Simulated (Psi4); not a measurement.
# TPSS/def2-SVPD (core potential) run of CH3I (methyl iodide)

What is the vertical electron affinity of CH3I (methyl iodide) at TPSS/def2-SVPD (core potential)? 

The results are computed with Psi4 1.11.

3 further runs of the same task are left out: 3 that didn't finish.

**The experiment to reproduce.**

From NIST CCCBDB, for the gas: dipole moment 1.62 D.

How close the calculation comes is told below.

**1. Starting point**

The species is CH3I (5 atoms), meant as a singlet with charge 0. SMILES: `CI`. Geometry: relaxed at PBE0-D4/def2-TZVP.

Bond lengths: C1–I2 2.129 Å, C1–H3 1.086 Å, C1–H4 1.086 Å, C1–H5 1.086 Å. Angles: I2–C1–H3 107.7°, I2–C1–H4 107.7°, I2–C1–H5 107.7°, H3–C1–H4 111.2°, H3–C1–H5 111.2°, H4–C1–H5 111.2°.

**2. Energy and forces at TPSS/def2-SVPD (core potential)**

The input, input.dat:

```
memory 1.6 GB

molecule m {
  0 1
  C     -0.044100    -0.162730     0.153180
  I      0.368060     1.358130    -1.278460
  H      0.760650    -0.889590     0.103440
  H     -0.088230     0.307420     1.130650
  H     -0.996380    -0.613220    -0.108810
  symmetry c1
}

set {
  basis def2-SVPD
  puream true
  e_convergence 1e-09
  d_convergence 1e-08
  scf_type pk
  dft_radial_points 99
  dft_spherical_points 590
}

E, wfn = gradient('tpss', return_wfn=True)
oeprop(wfn, 'MAYER_INDICES', 'LOWDIN_CHARGES', 'WIBERG_LOWDIN_INDICES')
```

Launch:

```
$ psi4 -n 1 input.dat output.dat
```

output.dat:

```text
Psi4 1.11 release

gradient() will perform analytic gradient computation.

   => Loading Basis Set <=

    Name: DEF2-SVPD
    Role: ORBITAL
    Keyword: BASIS

    !!!  WARNING: ECP capability is in beta. Please check occupations closely.  !!!

         ---------------------------------------------------------
                                   SCF
                              RKS Reference
                        1 Threads,   1525 MiB Core
         ---------------------------------------------------------

  ==> Geometry <==

    Molecular point group: c1
    Full point group: C1

    Geometry (in Angstrom), charge = 0, multiplicity = 1:

       Center              X                  Y                   Z               Mass
    ------------   -----------------  -----------------  -----------------  -----------------
         C           -0.367170726382    -1.354850861582     1.275369457139    12.000000000000
         I            0.044989273618     0.166009138418    -0.156270542861   126.904471900000
         H            0.437579273618    -2.081710861582     1.225629457139     1.007825032230
         H           -0.411300726382    -0.884700861582     2.252839457139     1.007825032230
         H           -1.319450726382    -1.805340861582     1.013379457139     1.007825032230

  Running in c1 symmetry.

  Rotational constants: A =      5.21312  B =      0.25303  C =      0.25303 [cm^-1]
  Rotational constants: A = 156285.50180  B =   7585.60634  C =   7585.60533 [MHz]
  Nuclear repulsion =   61.822912910671484

  Charge       = 0
  Multiplicity = 1
  Electrons    = 34
  Nalpha       = 17
  Nbeta        = 17

  ==> Algorithm <==

  SCF Algorithm Type is PK.
  DIIS enabled.
  MOM disabled.
  Fractional occupation disabled.
  Guess Type is SAD.
  Energy threshold   = 1.00e-09
  Density threshold  = 1.00e-08
  Integral threshold = 1.00e-12

  ==> Primary Basis <==

  Basis Set: DEF2-SVPD
    Blend: DEF2-SVPD
    Number of shells: 33
    Number of basis functions: 79
    Number of Cartesian functions: 84
    Spherical Harmonics?: true
    Max angular momentum: 2

  Core potential: DEF2-SVPD
    Number of shells: 4
    Number of ECP primitives: 29
    Number of ECP core electrons: 28
    Max angular momentum: 3

  ==> DFT Potential <==

   => LibXC <=

    Version 7.1.2

   => Composite Functional: TPSS <=

    TPSS Meta-GGA XC Functional

    Deriv               =              1
    GGA                 =           TRUE
    Meta                =           TRUE

    Exchange Hybrid     =          FALSE
    MP2 Hybrid          =          FALSE

   => Exchange Functionals <=

    1.0000   XC_MGGA_X_TPSS

   => Correlation Functionals <=

    1.0000   XC_MGGA_C_TPSS

   => LibXC Density Thresholds  <==

    XC_MGGA_C_TPSS:  1.00E-15
    XC_MGGA_X_TPSS:  1.00E-15

   => Molecular Quadrature <=

    Radial Scheme          =       TREUTLER
    Pruning Scheme         =           NONE
    Nuclear Scheme         =       TREUTLER

    Blocking Scheme        =         OCTREE
    BS radius alpha        =              1
    Pruning alpha          =              1
    Radial Points          =             99
    Spherical Points       =            590
    Total Points           =         280501
    Total Blocks           =           2112
    Max Points             =            256
    Max Functions          =             79
    Weights Tolerance      =       1.00E-15

  ==> Integral Setup <==

  Using in-core PK algorithm.
   Calculation information:
      Number of atoms:                   5
      Number of AO shells:              33
      Number of primitives:             58
      Number of atomic orbitals:        84
      Number of basis functions:        79

      Integral cutoff                 1.00e-12
      Number of threads:                 1

  Performing in-core PK
  Using 9988760 doubles for integral storage.
  We computed 157176 shell quartets total.
  Whereas there are 157641 unique shell quartets.

  ==> DiskJK: Disk-Based J/K Matrices <==

    J tasked:                  Yes
    K tasked:                   No
    wK tasked:                  No
    Memory [MiB]:              297
    Schwarz Cutoff:          1E-12

  Cached 50.0% of DFT collocation blocks in 0.748 [GiB].

  Minimum eigenvalue in the overlap matrix is 5.3277628857E-04.
  Reciprocal condition number of the overlap matrix is 7.1793239372E-05.
    Using symmetric orthogonalization.

  ==> Pre-Iterations <==

  SCF Guess: Superposition of Atomic Densities via on-the-fly atomic UHF (no occupation information).

   -------------------------
    Irrep   Nso     Nmo
   -------------------------
     A         79      79
   -------------------------
    Total      79      79
   -------------------------

  ==> Iterations <==

                        Total Energy        Delta E     RMS |[F,P]|

   @RKS iter SAD:  -335.23286614931641   -3.35233e+02   0.00000e+00
   @RKS iter   1:  -336.97590140499773   -1.74304e+00   1.15978e-02 DIIS/ADIIS
   @RKS iter   2:  -336.74887803361088    2.27023e-01   1.41312e-02 DIIS/ADIIS
   @RKS iter   3:  -337.47841619081544   -7.29538e-01   5.78765e-04 DIIS/ADIIS
   @RKS iter   4:  -337.47871194598190   -2.95755e-04   5.23730e-04 DIIS/ADIIS
   @RKS iter   5:  -337.47976421127606   -1.05227e-03   2.16112e-04 DIIS/ADIIS
   @RKS iter   6:  -337.47994849154054   -1.84280e-04   5.37547e-05 DIIS
   @RKS iter   7:  -337.47995851485518   -1.00233e-05   3.60498e-06 DIIS
   @RKS iter   8:  -337.47995858192553   -6.70703e-08   7.58656e-07 DIIS
   @RKS iter   9:  -337.47995858466953   -2.74400e-09   8.60327e-08 DIIS
   @RKS iter  10:  -337.47995858470006   -3.05249e-11   3.69356e-08 DIIS
   @RKS iter  11:  -337.47995858470620   -6.13909e-12   2.54227e-09 DIIS
  Energy and wave function converged.

  ==> Post-Iterations <==

   Electrons on quadrature grid:
      Ntotal   =   34.0000000535 ; deviation = 5.353e-08

    Orbital Energies [Eh]
    ---------------------

    Doubly Occupied:

       1A    -10.052189     2A     -6.642635     3A     -4.703433
       4A     -4.687352     5A     -4.687352     6A     -1.817900
       7A     -1.813205     8A     -1.813205     9A     -1.799986
      10A     -1.799986    11A     -0.702253    12A     -0.594405
      13A     -0.404789    14A     -0.404786    15A     -0.333591
      16A     -0.229619    17A     -0.229619

    Virtual:

      18A     -0.059599    19A      0.009517    20A      0.036231
      21A      0.036232    22A      0.041961    23A      0.079027
      24A      0.079028    25A      0.079997    26A      0.110135
      27A      0.110144    28A      0.128203    29A      0.128207
      30A      0.170741    31A      0.180043    32A      0.180045
      33A      0.214260    34A      0.300731    35A      0.308126
      36A      0.308126    37A      0.329823    38A      0.331092
      39A      0.331139    40A      0.334166    41A      0.380058
      42A      0.380066    43A      0.397927    44A      0.409411
      45A      0.409502    46A      0.495851    47A      0.537705
      48A      0.537714    49A      0.601020    50A      0.601028
      51A      0.624067    52A      0.676100    53A      0.676112
      54A      0.734403    55A      0.849573    56A      0.849615
      57A      0.865866    58A      0.942937    59A      0.962060
      60A      0.962135    61A      1.090761    62A      1.527972
      63A      1.527974    64A      1.628408    65A      1.797735
      66A      1.797744    67A      1.880367    68A      1.998219
      69A      1.998225    70A      2.201212    71A      2.472137
      72A      2.472139    73A      2.770106    74A      3.016631
      75A      3.016644    76A     18.770217    77A     18.770218
      78A     19.336952    79A     56.102600

    Final Occupation by Irrep:
              A
    DOCC [    17 ]
    NA   [    17 ]
    NB   [    17 ]

  @RKS Final Energy:  -337.47995858470620

   => Energetics <=

    Nuclear Repulsion Energy =             61.8229129106714836
    One-Electron Energy =                -693.6712007365672434
    Two-Electron Energy =                 323.0049469192857146
    DFT Exchange-Correlation Energy =     -28.6366176780961439
    Empirical Dispersion Energy =           0.0000000000000000
    VV10 Nonlocal Energy =                  0.0000000000000000
    Total Energy =                       -337.4799585847061962

Computation Completed

Properties will be evaluated at   0.000000,   0.000000,   0.000000 [a0]

Properties computed using the SCF density matrix

 Multipole Moments:

 ------------------------------------------------------------------------------------
     Multipole            Electronic (a.u.)      Nuclear  (a.u.)        Total (a.u.)
 ------------------------------------------------------------------------------------

 L = 1.  Multiply by 2.5417464519 to convert [e a0] to [Debye]
 Dipole X            :          4.3533226           -4.4814188           -0.1280962
 Dipole Y            :         16.0636256          -16.5362928           -0.4726672
 Dipole Z            :        -15.1213033           15.5662439            0.4449406
 Magnitude           :                                                    0.6616609

 ------------------------------------------------------------------------------------

	total time  =         21 seconds =       0.35 minutes

         ------------------------------------------------------------
                                   SCF GRAD
         ------------------------------------------------------------

  ==> Geometry <==

    Molecular point group: c1
    Full point group: C1

    Geometry (in Angstrom), charge = 0, multiplicity = 1:

       Center              X                  Y                   Z               Mass
    ------------   -----------------  -----------------  -----------------  -----------------
         C           -0.367170726382    -1.354850861582     1.275369457139    12.000000000000
         I            0.044989273618     0.166009138418    -0.156270542861   126.904471900000
         H            0.437579273618    -2.081710861582     1.225629457139     1.007825032230
         H           -0.411300726382    -0.884700861582     2.252839457139     1.007825032230
         H           -1.319450726382    -1.805340861582     1.013379457139     1.007825032230

  Nuclear repulsion =   61.822912910671484

  ==> Basis Set <==

  Basis Set: DEF2-SVPD
    Blend: DEF2-SVPD
    Number of shells: 33
    Number of basis functions: 79
    Number of Cartesian functions: 84
    Spherical Harmonics?: true
    Max angular momentum: 2

  Core potential: DEF2-SVPD
    Number of shells: 4
    Number of ECP primitives: 29
    Number of ECP core electrons: 28
    Max angular momentum: 3

  ==> DirectJKGrad: Integral-Direct SCF Gradients <==

    Gradient:                    1
    J tasked:                  Yes
    K tasked:                   No
    wK tasked:                  No
    Integrals threads:           1
    Schwarz Cutoff:          1E-12

  ==> DFT Potential <==

   => LibXC <=

    Version 7.1.2

   => Composite Functional: TPSS <=

    TPSS Meta-GGA XC Functional

    Deriv               =              1
    GGA                 =           TRUE
    Meta                =           TRUE

    Exchange Hybrid     =          FALSE
    MP2 Hybrid          =          FALSE

   => Exchange Functionals <=

    1.0000   XC_MGGA_X_TPSS

   => Correlation Functionals <=

    1.0000   XC_MGGA_C_TPSS

   => LibXC Density Thresholds  <==

    XC_MGGA_C_TPSS:  1.00E-15
    XC_MGGA_X_TPSS:  1.00E-15

   => Molecular Quadrature <=

    Radial Scheme          =       TREUTLER
    Pruning Scheme         =           NONE
    Nuclear Scheme         =       TREUTLER

    Blocking Scheme        =         OCTREE
    BS radius alpha        =              1
    Pruning alpha          =              1
    Radial Points          =             99
    Spherical Points       =            590
    Total Points           =         280501
    Total Blocks           =           2112
    Max Points             =            256
    Max Functions          =             79
    Weights Tolerance      =       1.00E-15

  -Total Gradient:
     Atom            X                  Y                   Z
    ------   -----------------  -----------------  -----------------
       1        0.000662643566     0.002444690501    -0.002309419571
       2       -0.002359426930    -0.008704947609     0.008194718158
       3       -0.005427465759     0.005475076374    -0.000089500106
       4        0.000428925232    -0.002781660312    -0.007173358762
       5        0.006696167935     0.003569485960     0.001375060967

	total time  =          4 seconds =       0.07 minutes

Properties will be evaluated at   0.000000,   0.000000,   0.000000 [a0]
OEProp: No title given, name of density matrix used for the following properties is 'SCF density'
  Lowdin Charges: (a.u.)
   Center  Symbol    Alpha    Beta     Spin     Total
       1     C     3.12878  3.12878  0.00000 -0.25756
       2     I    12.24618 12.24618  0.00000  0.50764
       3     H     0.54168  0.54168  0.00000 -0.08336
       4     H     0.54168  0.54168  0.00000 -0.08336
       5     H     0.54168  0.54168  0.00000 -0.08336

  Total alpha = 17.00000, Total beta = 17.00000, Total charge =  0.00000

  Mayer Bond Indices:

  Irrep: 1 Size: 5 x 5

                 1                   2                   3                   4                   5

    1     0.00000000000000     1.24976393440559     0.98471741499893     0.98474960096582     0.98475208835830
    2     1.24976393440559     0.00000000000000    -0.02454112526011    -0.02453229744438    -0.02453499183056
    3     0.98471741499893    -0.02454112526011     0.00000000000000     0.07761376914147     0.07761933467716
    4     0.98474960096582    -0.02453229744438     0.07761376914147     0.00000000000000     0.07759401211805
    5     0.98475208835830    -0.02453499183056     0.07761933467716     0.07759401211805     0.00000000000000

  Atomic Valences:

 #  #
 Irrep: 1
      1:    4.203983038728643
      2:    1.176155519870533
      3:    1.115409393557449
      4:    1.115425084780955
      5:    1.115430443322958

  Wiberg Bond Indices using Orthogonal Lowdin Orbitals:

  Irrep: 1 Size: 5 x 5

                 1                   2                   3                   4                   5

    1     0.00000000000000     1.79088051804323     1.01543854946382     1.01543495768742     1.01544131715173
    2     1.79088051804323     0.00000000000000     0.18685465313978     0.18685546036331     0.18685587515562
    3     1.01543854946382     0.18685465313978     0.00000000000000     0.16366122138474     0.16366230152923
    4     1.01543495768742     0.18685546036331     0.16366122138474     0.00000000000000     0.16366124698364
    5     1.01544131715173     0.18685587515562     0.16366230152923     0.16366124698364     0.00000000000000

  Atomic Valences:

 #  #
 Irrep: 1
      1:    4.837195342346195
      2:    2.351446506701944
      3:    1.529616725517565
      4:    1.529612886419115
      5:    1.529620740820230

    Psi4 run time: 0:00:26.23
```

Wall time 28 s (1 thread of Intel Xeon Platinum 8488C (Sapphire Rapids), shared host); peak memory 1.1 GiB.

(Continued in part 2 of 2.)
